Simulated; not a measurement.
# ZrNbN2 (R-3m): equation of state

How stiff is ZrNbN2 in PBEsol, and what volume does it want? The cell is scaled to several volumes.

Everything below comes from runs of the program. Logs are shortened: lines on timing, memory, paths and dates and some standing lists are left out, and cuts for length are marked.

### 1 The crystal as given

Symmetry: R-3m, No. 166, trigonal system. Conventional cell: a = 3.223 Å, b = 3.223 Å, c = 15.518 Å, α = 90.00°, β = 90.00°, γ = 120.00°. Nb (site symmetry -3m) has 6 N at 2.26 Å as nearest neighbours. Zr (site symmetry -3m) has 6 N at 2.27 Å as nearest neighbours. N (site symmetry 3m) has 3 Nb at 2.26 Å and 3 Zr at 2.27 Å as nearest neighbours.

The cell comes from a database or a generator and needn't be the stable form of this composition.

### 2 Single point, PBEsol, 10.94 Å³/atom (volume scaled by 0.94)

input.yaml

```yaml
crystal:
  lattice:
    - [1.5787020071, 0.9114640287, 5.0671075647]
    - [-1.5787020071, 0.9114640287, 5.0671075647]
    - [0.0, -1.8229280575, 5.0671075647]
  atoms:
    - { symbol: Nb, position: [0.0, 0.0, 0.0] }
    - { symbol: Zr, position: [0.5, 0.5, 0.5] }
    - { symbol: "N", position: [0.250783, 0.250783, 0.250783] }
    - { symbol: "N", position: [0.749217, 0.749217, 0.749217] }
hamiltonian:
  xc: pbesol
  pseudopotentials: { kind: paw }
kpoints:
  mp_grid: { grid: [10, 10, 10] }
scf:
  occupations: { method: fermi_dirac, width: 0.05 }
output:
  forces: true
  stress: true
  eigenvalues: true
```

Potentials or basis: built-in PAW.

Started as:

```sh
> dft run input.yaml --threads 2 --pin off --max-ram 5632MiB --backend cpu --events-out ev --progress --plain --runs-dir out
```

The program printed:

```text
Warning: RAYON_NUM_THREADS=2 ignored (pool sized by the plan → 2); use --threads N
basis.fft_grid_basis auto: the FFT boxes are laid along the combinations [[1, 0, -1], [0, 1, -1], [0, 0, 1]] of the cell's own vectors, 3.157, 3.157 and 5.385 Å long. The dense box has 24×24×36 points. Along the cell's own vectors, as sized, it would have 36×36×36, 2.25 times as many. Of the 12 symmetry operations that the crystal satisfies within crystal.symmetry.tolerance (time reversal apart; of a slab, those that keep its plane) the dense box along the cell's own vectors carries 12, and the one as laid loses 8 of those. basis.fft_grid_basis: typed keeps the cell's own vectors: state it where this run's energies or levels are differenced outside the engine with another run's, or held beside a run that keeps those vectors.
Engine: dft, aarch64-unknown-linux-gnu
Pseudopotentials: kind: paw
Pseudopotential: Nb, paw, valence charge 13, recommended cutoff 420 eV (normal), Nb.paw
Pseudopotential: Zr, paw, valence charge 12, recommended cutoff 420 eV (normal), Zr.paw
Pseudopotential: N, paw, valence charge 5, recommended cutoff 420 eV (normal), N.paw
Functional definition: PBEsol
  exchange = pbesol_x
  correlation = pbesol_c
Crystal: 4 atoms, lattice volume = 43.747 Å³
Basis set: ecut = 420 eV, 833 PW (Γ), FFT grids on a1−a3, a2−a3, a3, exchange–correlation on 48×48×72 points (8 copies of the dense FFT grid, shifted against one another)
Bands: 22, of which v1, the nominal top of the filled ones, is band 18 counted from 1 (17 counted from 0)
Symmetry: 12 space group operations
Space group: R-3m (ITA 166), of the structure as read, at distance tolerance 3.5e-5 Å
k-points: 116 of 1000
Non-local potential: Nb, projectors of the file, l = 0: 3, l = 1: 2, l = 2: 2, l = 3: 1
Non-local potential: Zr, projectors of the file, l = 0: 3, l = 1: 2, l = 2: 2, l = 3: 2
Non-local potential: N, projectors of the file, l = 0: 2, l = 1: 2, l = 2: 1
PAW form: soft (Blöchl's): semilocal exchange-correlation on the pseudo side does not see the compensation charge
PAW frozen core: Nb, regenerated for the run's functional, and the local potential with it (the file was generated under x = pbe(κ = 0.804, μ = 0.2195149727645171), c = pbe(β = 0.06672455060314922))
PAW frozen core: Zr, regenerated for the run's functional, and the local potential with it (the file was generated under x = pbe(κ = 0.804, μ = 0.2195149727645171), c = pbe(β = 0.06672455060314922))
PAW frozen core: N, regenerated for the run's functional, and the local potential with it (the file was generated under x = pbe(κ = 0.804, μ = 0.2195149727645171), c = pbe(β = 0.06672455060314922))
PAW one-centre angular grid: Nb, 590 points (default); XC on 64 Gauss nodes
PAW one-centre angular grid: Zr, 590 points (default); XC on 64 Gauss nodes
PAW one-centre angular grid: N, 110 points (default); XC on 64 Gauss nodes
Initial density: superposition of atomic densities (neutral atoms: chi_scale 0, normalization atom), corrected by the library's trained network
Initial wavefunctions: pseudopotential atomic-orbital guess
Functional: x = pbesol(κ = 0.804, μ = 0.12345679012345678), c = pbesol(β = 0.046)
SCF iter   1: F=—  HF=-9387.286087 eV  |F-HF|=—  |Δ(HF+E_count)|=         —  Δρ=1.28e-2  dr2=7.23e-2  ethr=1.77e-3  ⟨swp⟩=5.6  Hψ=11338  notcnv=0
preconditioner: auto → Kerker (q_TF=auto, 2.629 Å⁻¹)  [metal: Δε(μ)=0.025 eV  Ē_g=9.189 eV  σ=0.050 eV  W_gap=0.12  n_scr=16 (ndim 8)  ℏωp=24.5 eV  f_vac=0.000  D(μ)=1.52/eV (n_scr^D=16)]
SCF iter   2: F=—  HF=-9387.269309 eV  |F-HF|=—  |Δ(HF+E_count)|=   1.68e-2  Δρ=2.56e-3  dr2=2.13e-3  ethr=2.07e-4  ⟨swp⟩=2.3  Hψ=4538  notcnv=0  defer=4
SCF iter   3: F=—  HF=-9387.269022 eV  |F-HF|=—  |Δ(HF+E_count)|=   2.87e-4  Δρ=1.48e-3  dr2=6.84e-4  ethr=6.08e-6  ⟨swp⟩=1.9  Hψ=3140  notcnv=0  defer=4
SCF iter   4: F=—  HF=-9387.268885 eV  |F-HF|=—  |Δ(HF+E_count)|=   1.37e-4  Δρ=2.29e-4  dr2=2.00e-5  ethr=1.95e-6  ⟨swp⟩=2.8  Hψ=4487  notcnv=0  defer=4
SCF iter   5: F=—  HF=-9387.268899 eV  |F-HF|=—  |Δ(HF+E_count)|=   1.42e-5  Δρ=6.26e-5  dr2=1.28e-6  ethr=5.72e-8  ⟨swp⟩=2.3  Hψ=3465  notcnv=0  defer=4
SCF iter   6: F=-9387.268899 eV  HF=-9387.268899 eV  |F-HF|=2.90e-8  |Δ(HF+E_count)|=   1.23e-8  Δρ=1.17e-5  dr2=6.80e-8  ethr=2.86e-10  ⟨swp⟩=5.5  Hψ=10956  notcnv=0
SCF 1 converged in 6 iterations: F = -9387.268899 eV  dr2 = 6.80e-8
SCF converged after 6 iterations
Free energy (F): -9387.268899 eV
Harris-Foulkes:  -9387.268899 eV  (|F-HF|=2.90e-8)
Internal energy: -9387.256511 eV  (E = F + TS)
E sigma→0 (E₀):  -9387.262705 eV
Entropy (-TS):   -0.012388 eV (-3.097 meV/atom)
Fermi energy:    19.571717 eV
--- Per-component energies (eV) ---
  E_band       = -19.201078
  E_kinetic    = 999.573749
  E_local      = -1316.613859  (includes V_loc(G=0)·N_el)
  E_nonlocal   = 290.423480
  E_hartree    = 398.209632
  E_xc         = -459.434853
  E_vxc        = -562.186382  (∫ρ·V_xc dr)
  E_paw        = -6161.578240  (= ΣΔE_a)
  E_vpaw       = -226.820283  (= ΣTr[D̂ρ^β])
  E_aug_tail   = 0.000208  (compensation charges beyond the density's cutoff)
  E_ewald      = -3138.247255
  E_core_change = 0.410627  (= ΣΔE_core)
  E_smearing   = -0.012388  (= −TS)
  E_closure    = -0.000000  (closes the sum)
  Σ components = -9387.268899   (vs F -9387.268899, Δ=0.00e0)
--- Forces (eV/Å), atoms counted from 1 ---
  atom   1  Nb     0.00000000     0.00000000    -0.00000000
  atom   2  Zr     0.00000000     0.00000000    -0.00000000
  atom   3  N     -0.00000000    -0.00000000     0.15764591
  atom   4  N      0.00000000     0.00000000    -0.15764591
  max |Σ_I F_I| component: 2.81e-30 eV/Å
--- Stress (GPa, compression-positive) ---
        4.230518       0.000000       0.000000
        0.000000       4.230518      -0.000000
        0.000000      -0.000000       6.082724
  P = ⅓ Tr σ = 4.8479 GPa (48.479 kbar)
--- Band table (eV; the first three rows and the last of 116) ---
  k-point 0: bands = ["-36.3487", "-29.8073", "-12.6926", "-12.2159", "-12.2159", "-8.1702", "-7.5097", "-7.5097", "2.5845", "5.2140", "11.0059", "12.9415", "12.9415", "16.5561", "16.5561", "16.6465", "18.1856", "18.1856", "18.4818", "20.3366", "20.3366", "22.2835"]
  k-point 1: bands = ["-36.3414", "-29.7947", "-12.6714", "-12.2855", "-12.2305", "-8.1552", "-7.6321", "-7.5334", "2.7919", "5.0174", "11.2763", "13.0604", "13.1810", "15.4646", "16.1100", "16.1363", "18.1861", "18.7525", "18.9567", "20.6276", "21.2860", "21.7097"]
  k-point 2: bands = ["-36.3224", "-29.7616", "-12.6163", "-12.4634", "-12.2686", "-8.1156", "-7.9373", "-7.5948", "3.3015", "4.6046", "11.8946", "13.3641", "13.6821", "13.8788", "15.3124", "15.4380", "17.9956", "19.7591", "19.9859", "20.7961", "21.3932", "21.9055"]
  k-point 115: bands = ["-36.3481", "-29.8098", "-12.6238", "-12.2156", "-12.2156", "-8.3163", "-7.5113", "-7.5113", "3.7943", "3.8489", "13.1957", "13.4716", "14.0080", "14.0080", "14.3892", "14.3892", "19.2766", "19.2766", "19.3073", "20.0760", "20.5639", "20.5639"]
```

Wall time 2.5 s (2 threads of Arm Neoverse V2, shared host); peak memory 0.4 GiB.

Results:

| Quantity | Value |
| --- | --- |
| Free energy | -9387.2689 eV |
| Pressure | 4.8 GPa |
| Largest force | 0.158 eV/Å |
| Band gap on the k mesh | none (metal or under the smearing width) |

Caveat: the pressure holds a Pulay correction of +0.4 GPa for the finite cutoff; the PAW data sets come from PBE, with cores solved anew for the run's functional, which leaves a small shift of forces and pressure.

### 3 Single point, PBEsol, 11.17 Å³/atom (volume scaled by 0.96)

Changes to input.yaml since step 2:

```diff
@@ -2,5 +2,5 @@
   lattice:
-    - [1.5787020071, 0.9114640287, 5.0671075647]
-    - [-1.5787020071, 0.9114640287, 5.0671075647]
-    - [0.0, -1.8229280575, 5.0671075647]
+    - [1.5898199931, 0.917883001, 5.1027925965]
+    - [-1.5898199931, 0.917883001, 5.1027925965]
+    - [0.0, -1.835766002, 5.1027925965]
   atoms:
@@ -21 +21,5 @@
   eigenvalues: true
+  write_density: true
+  write_potential: true
+  elf: true
+  volumetric_format: npy
```

Potentials or basis: built-in PAW.

Started as:

```sh
> dft run input.yaml --threads 2 --pin off --max-ram 5632MiB --backend cpu --events-out ev --progress --plain --runs-dir out
```

Wall time 3.6 s (2 threads of Arm Neoverse V2, shared host); peak memory 0.41 GiB.

It converged, with:

* Free energy: -9387.2780 eV
* Pressure: -1.6 GPa
* Largest force: 0.132 eV/Å
* Band gap on the k mesh: none (metal or under the smearing width)

Caveat: the pressure holds a Pulay correction of +0.4 GPa for the finite cutoff; the PAW data sets come from PBE, with cores solved anew for the run's functional, which leaves a small shift of forces and pressure.

### 4 Single point, PBEsol, 11.40 Å³/atom (volume scaled by 0.98)

Changes to input.yaml since step 3:

```diff
@@ -2,5 +2,5 @@
   lattice:
-    - [1.5898199931, 0.917883001, 5.1027925965]
-    - [-1.5898199931, 0.917883001, 5.1027925965]
-    - [0.0, -1.835766002, 5.1027925965]
+    - [1.6007846154, 0.9242134286, 5.1379853816]
+    - [-1.6007846154, 0.9242134286, 5.1379853816]
+    - [0.0, -1.8484268573, 5.1379853816]
   atoms:
@@ -21,5 +21 @@
   eigenvalues: true
-  write_density: true
-  write_potential: true
-  elf: true
-  volumetric_format: npy
```

Started as:

```sh
> dft run input.yaml --threads 2 --pin off --max-ram 5632MiB --backend cpu --events-out ev --progress --plain --runs-dir out
```

Wall time 2.6 s (2 threads of Arm Neoverse V2, shared host); peak memory 0.4 GiB.

It converged, with:

```
Free energy            : -9387.2517 eV
Pressure               : -7.4 GPa
Largest force          : 0.108 eV/Å
Band gap on the k mesh : none (metal or under the smearing width)
```

Caveat: the pressure holds a Pulay correction of +0.4 GPa for the finite cutoff; the PAW data sets come from PBE, with cores solved anew for the run's functional, which leaves a small shift of forces and pressure.

### 5 Single point, PBEsol, 11.63 Å³/atom

Changes to input.yaml since step 4:

```diff
@@ -2,5 +2,5 @@
   lattice:
-    - [1.6007846154, 0.9242134286, 5.1379853816]
-    - [-1.6007846154, 0.9242134286, 5.1379853816]
-    - [0.0, -1.8484268573, 5.1379853816]
+    - [1.6116010558, 0.9304583034, 5.1727025522]
+    - [-1.6116010558, 0.9304583034, 5.1727025522]
+    - [0.0, -1.8609166068, 5.1727025522]
   atoms:
@@ -21 +21,5 @@
   eigenvalues: true
+  write_density: true
+  write_potential: true
+  elf: true
+  volumetric_format: npy
```

Started as:

```sh
> dft run input.yaml --threads 2 --pin off --max-ram 5632MiB --backend cpu --events-out ev --progress --plain --runs-dir out
```

It took 3.8 s on 2 threads of Arm Neoverse V2, shared host; peak memory 0.41 GiB.

Results (log left out):

* Free energy: -9387.1936 eV
* Pressure: -12.5 GPa
* Largest force: 0.085 eV/Å
* Band gap on the k mesh: none (metal or under the smearing width)

Caveat: the pressure holds a Pulay correction of +0.4 GPa for the finite cutoff; the PAW data sets come from PBE, with cores solved anew for the run's functional, which leaves a small shift of forces and pressure.

### 6 Single point, PBEsol, 11.87 Å³/atom (volume scaled by 1.02)

Changes to input.yaml since step 5:

```diff
@@ -2,5 +2,5 @@
   lattice:
-    - [1.6116010558, 0.9304583034, 5.1727025522]
-    - [-1.6116010558, 0.9304583034, 5.1727025522]
-    - [0.0, -1.8609166068, 5.1727025522]
+    - [1.6222742215, 0.9366204585, 5.2069598588]
+    - [-1.6222742215, 0.9366204585, 5.2069598588]
+    - [0.0, -1.873240917, 5.2069598588]
   atoms:
@@ -21,5 +21 @@
   eigenvalues: true
-  write_density: true
-  write_potential: true
-  elf: true
-  volumetric_format: npy
```

Potentials or basis: built-in PAW.

Started as:

```sh
> dft run input.yaml --threads 2 --pin off --max-ram 5632MiB --backend cpu --events-out ev --progress --plain --runs-dir out
```

Run time: 2.8 s. Hardware: 2 threads of Arm Neoverse V2, shared host; peak memory 0.41 GiB.

The run converged. Its results:

```yaml
Free_energy: -9387.1073 eV
Pressure: -17.1 GPa
Largest_force: 0.063 eV/Å
Band_gap_on_the_k_mesh: none (metal or under the smearing width)
```

Caveat: the pressure holds a Pulay correction of +0.4 GPa for the finite cutoff; the PAW data sets come from PBE, with cores solved anew for the run's functional, which leaves a small shift of forces and pressure.

### 7 Single point, PBEsol, 12.10 Å³/atom (volume scaled by 1.04)

Changes to input.yaml since step 6:

```diff
@@ -2,5 +2,5 @@
   lattice:
-    - [1.6222742215, 0.9366204585, 5.2069598588]
-    - [-1.6222742215, 0.9366204585, 5.2069598588]
-    - [0.0, -1.873240917, 5.2069598588]
+    - [1.6328087649, 0.94270258, 5.2407722339]
+    - [-1.6328087649, 0.94270258, 5.2407722339]
+    - [0.0, -1.8854051599, 5.2407722339]
   atoms:
```

Started as:

```sh
> dft run input.yaml --threads 2 --pin off --max-ram 5632MiB --backend cpu --events-out ev --progress --plain --runs-dir out
```

It took 3.2 s on 2 threads of Arm Neoverse V2, shared host; peak memory 0.41 GiB.

Results (log left out):

```
Free energy            : -9386.9956 eV
Pressure               : -21.2 GPa
Largest force          : 0.042 eV/Å
Band gap on the k mesh : none (metal or under the smearing width)
```

Caveat: the pressure holds a Pulay correction of +0.4 GPa for the finite cutoff; the PAW data sets come from PBE, with cores solved anew for the run's functional, which leaves a small shift of forces and pressure.

### 8 Single point, PBEsol, 12.33 Å³/atom (volume scaled by 1.06)

Changes to input.yaml since step 7:

```diff
@@ -2,5 +2,5 @@
   lattice:
-    - [1.6328087649, 0.94270258, 5.2407722339]
-    - [-1.6328087649, 0.94270258, 5.2407722339]
-    - [0.0, -1.8854051599, 5.2407722339]
+    - [1.6432091011, 0.9487072169, 5.2741538488]
+    - [-1.6432091011, 0.9487072169, 5.2741538488]
+    - [0.0, -1.8974144338, 5.2741538488]
   atoms:
```

Started as:

```sh
> dft run input.yaml --threads 2 --pin off --max-ram 5632MiB --backend cpu --events-out ev --progress --plain --runs-dir out
```

It took 2.7 s on 2 threads of Arm Neoverse V2, shared host; peak memory 0.41 GiB.

Results (log left out):

```
Free energy            : -9386.8614 eV
Pressure               : -24.9 GPa
Largest force          : 0.023 eV/Å
Band gap on the k mesh : none (metal or under the smearing width)
```

Caveat: the pressure holds a Pulay correction of +0.4 GPa for the finite cutoff; the PAW data sets come from PBE, with cores solved anew for the run's functional, which leaves a small shift of forces and pressure.

### 9 Equation of state, PBEsol

Potentials or basis: built-in PAW.

No new run: the results of the series are fitted here.

What came out:

| Item | Value |
| --- | --- |
| Equilibrium volume | 11.11 Å³/atom |
| Bulk modulus at fixed shape and positions | 300 GPa |
| Pressure derivative of the bulk modulus | 4.4 |

Energy against volume, from the lowest point:
| volume (Å³/atom) | energy (meV/atom) |
| --- | --- |
| 10.937 | 2.27 |
| 11.170 | 0.00 |
| 11.402 | 6.57 |
| 11.635 | 21.08 |
| 11.868 | 42.67 |
| 12.100 | 70.58 |
| 12.333 | 104.14 |

Caveat: the cell was scaled at fixed shape and fractional positions, which overstates the stiffness of a crystal with free parameters, most of all of layers and chains.
